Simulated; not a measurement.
Molecular dynamics of K$_{6}$Rh$_{2}$F$_{11}$, charge +1

Input file:

```yaml
crystal:
  lattice:
    - [-3.322465, 4.582481, 6.386054]
    - [5.184527, -1.965418, 6.386054]
    - [5.004554, 6.547899, 0.0]
  atoms:
    - { symbol: K, position: [0.25, 0.25, 0.75] }
    - { symbol: K, position: [0.75, 0.25, 0.25] }
    - { symbol: K, position: [0.25, 0.75, 0.25] }
    - { symbol: Rh, position: [0.0, 0.0, 0.0] }
    - { symbol: F, position: [0.7499275, 0.0270965, 0.0264815] }
    - { symbol: F, position: [0.468308, 0.753085, 0.46829] }
    - { symbol: F, position: [0.031692, 0.746915, 0.03171] }
    - { symbol: F, position: [0.4679765, 0.4703335, 0.7589545] }
    - { symbol: F, position: [0.0320235, 0.0296665, 0.7410455] }
    - { symbol: K, position: [0.75, 0.75, 0.25] }
    - { symbol: K, position: [0.25, 0.75, 0.75] }
    - { symbol: K, position: [0.75, 0.25, 0.75] }
    - { symbol: Rh, position: [0.5, 0.5, 0.5] }
    - { symbol: F, position: [0.2500725, 0.9729035, 0.9735185] }
    - { symbol: F, position: [0.2499275, 0.5270965, 0.5264815] }
    - { symbol: F, position: [0.968308, 0.253085, 0.96829] }
    - { symbol: F, position: [0.531692, 0.246915, 0.53171] }
    - { symbol: F, position: [0.9679765, 0.9703335, 0.2589545] }
    - { symbol: F, position: [0.5320235, 0.5296665, 0.2410455] }
total_charge: 1
basis:
  ecutwfc: 500.0
kpoints:
  mp_grid: { grid: [1, 1, 1] }
hamiltonian:
  xc: r2scan
  dispersion: d3bj
scf:
  occupations: { method: fermi_dirac, width: 0.05 }
  lower_state_search: "off"
  convergence: { dr2_threshold: 0.01 }
  max_iter: 74
md:
  timestep: 2
  n_steps: 70
  ensemble: nve
  temperature: 1800.0
  initial_velocities: maxwell_boltzmann
  seed: 644627
```

Run as:

```bash
$ dft run input.yaml --threads 2 --pin off --max-ram 5120MiB --backend cpu --events-out ev --progress --plain --runs-dir out
```

It starts from an unrelaxed structure (largest force component 1.69 eV/Å).

Output, in part (step lines):

```
md step     0: t =     0.00 fs  T =  1800.0 K  F+E_penalty+E_count = -31007.48113893 eV  E_kin = 4.188024 eV  conserved = -31003.29311496 eV  (8 SCF iters)
md step     1: t =     2.00 fs  T =  1841.7 K  F+E_penalty+E_count = -31007.56932907 eV  E_kin = 4.284940 eV  conserved = -31003.28438926 eV  (5 SCF iters)
md step     2: t =     4.00 fs  T =  1873.6 K  F+E_penalty+E_count = -31007.64723014 eV  E_kin = 4.359179 eV  conserved = -31003.28805082 eV  (6 SCF iters)
md step     3: t =     6.00 fs  T =  1885.0 K  F+E_penalty+E_count = -31007.67442338 eV  E_kin = 4.385759 eV  conserved = -31003.28866402 eV  (6 SCF iters)
md step     4: t =     8.00 fs  T =  1868.0 K  F+E_penalty+E_count = -31007.62509881 eV  E_kin = 4.346151 eV  conserved = -31003.27894748 eV  (5 SCF iters)
md step     5: t =    10.00 fs  T =  1815.4 K  F+E_penalty+E_count = -31007.50020514 eV  E_kin = 4.223968 eV  conserved = -31003.27623721 eV  (3 SCF iters)
md step     6: t =    12.00 fs  T =  1723.8 K  F+E_penalty+E_count = -31007.29017911 eV  E_kin = 4.010696 eV  conserved = -31003.27948306 eV  (2 SCF iters)
md step     7: t =    14.00 fs  T =  1599.2 K  F+E_penalty+E_count = -31006.99542984 eV  E_kin = 3.720836 eV  conserved = -31003.27459385 eV  (3 SCF iters)
[... lines left out ...]
md step    70: t =   140.00 fs  T =  1210.5 K  F+E_penalty+E_count = -31006.07210858 eV  E_kin = 2.816339 eV  conserved = -31003.25576979 eV  (3 SCF iters)
```

The steps, from the saved trajectory:

```csv
time (fs),T (K),potential energy less start (eV),conserved less start (meV/atom)
0.0,1800,0.000,0.00
4.0,1874,-0.166,0.27
8.0,1868,-0.144,0.75
12.0,1724,0.191,0.72
16.0,1458,0.813,0.96
20.0,1208,1.397,1.01
24.0,1087,1.686,1.48
28.0,1084,1.693,1.40
32.0,1128,1.590,1.39
36.0,1171,1.491,1.47
40.0,1195,1.438,1.55
44.0,1191,1.451,1.78
48.0,1155,1.528,1.45
52.0,1097,1.664,1.53
56.0,1050,1.771,1.35
60.0,1031,1.814,1.28
64.0,1049,1.768,1.11
68.0,1102,1.644,1.04
72.0,1168,1.485,0.79
76.0,1209,1.386,0.54
80.0,1174,1.475,0.97
84.0,1045,1.776,1.04
88.0,895,2.128,1.24
92.0,868,2.191,1.22
96.0,1009,1.860,1.02
100.0,1206,1.400,0.99
104.0,1343,1.092,1.50
108.0,1379,1.012,1.74
112.0,1332,1.124,1.80
116.0,1234,1.355,1.95
120.0,1111,1.643,2.11
124.0,988,1.938,2.54
128.0,904,2.131,2.44
132.0,915,2.104,2.36
136.0,1037,1.817,2.13
140.0,1210,1.409,1.97
```

The run went to its last step. The conserved energy stayed within 2.6 meV per atom of its start (net change 2 meV per atom), so the integration is sound. A run of 0.14 ps of so small a system gives no equilibrium averages. The SCF threshold is loose, so the forces are noisy. Limits of this set-up: coarse k mesh, charged cell in a uniform background, uncorrected.

Mean squared displacements from the first frame to the last, about the centre of mass: K 0.71 Å², Rh 0.01 Å², F 0.25 Å².

Last frame:

```xyz
19
Lattice="-3.3225 4.5825 6.3861 5.1845 -1.9654 6.3861 5.0046 6.5479 0.0000" Properties=species:S:1:pos:R:3
K 4.655 5.867 3.257
K -0.378 3.634 5.578
K 4.568 1.540 6.374
Rh -0.025 0.041 0.004
F -2.557 3.159 5.112
F 4.581 4.087 7.978
F 3.794 -1.332 5.065
F 4.942 6.282 6.061
F 3.404 5.391 1.046
K 2.759 2.634 9.385
K 6.725 5.166 7.187
K 2.302 7.628 6.495
Rh 3.463 4.735 6.392
F 9.475 6.143 7.638
F 4.485 3.835 5.153
F 3.052 10.477 7.769
F 2.357 5.207 4.828
F 3.094 3.992 11.695
F 2.154 3.205 6.509
```

Run time: 24 min on 2 threads of Arm Neoverse N1 (shared host), peak memory 1.8 GiB.
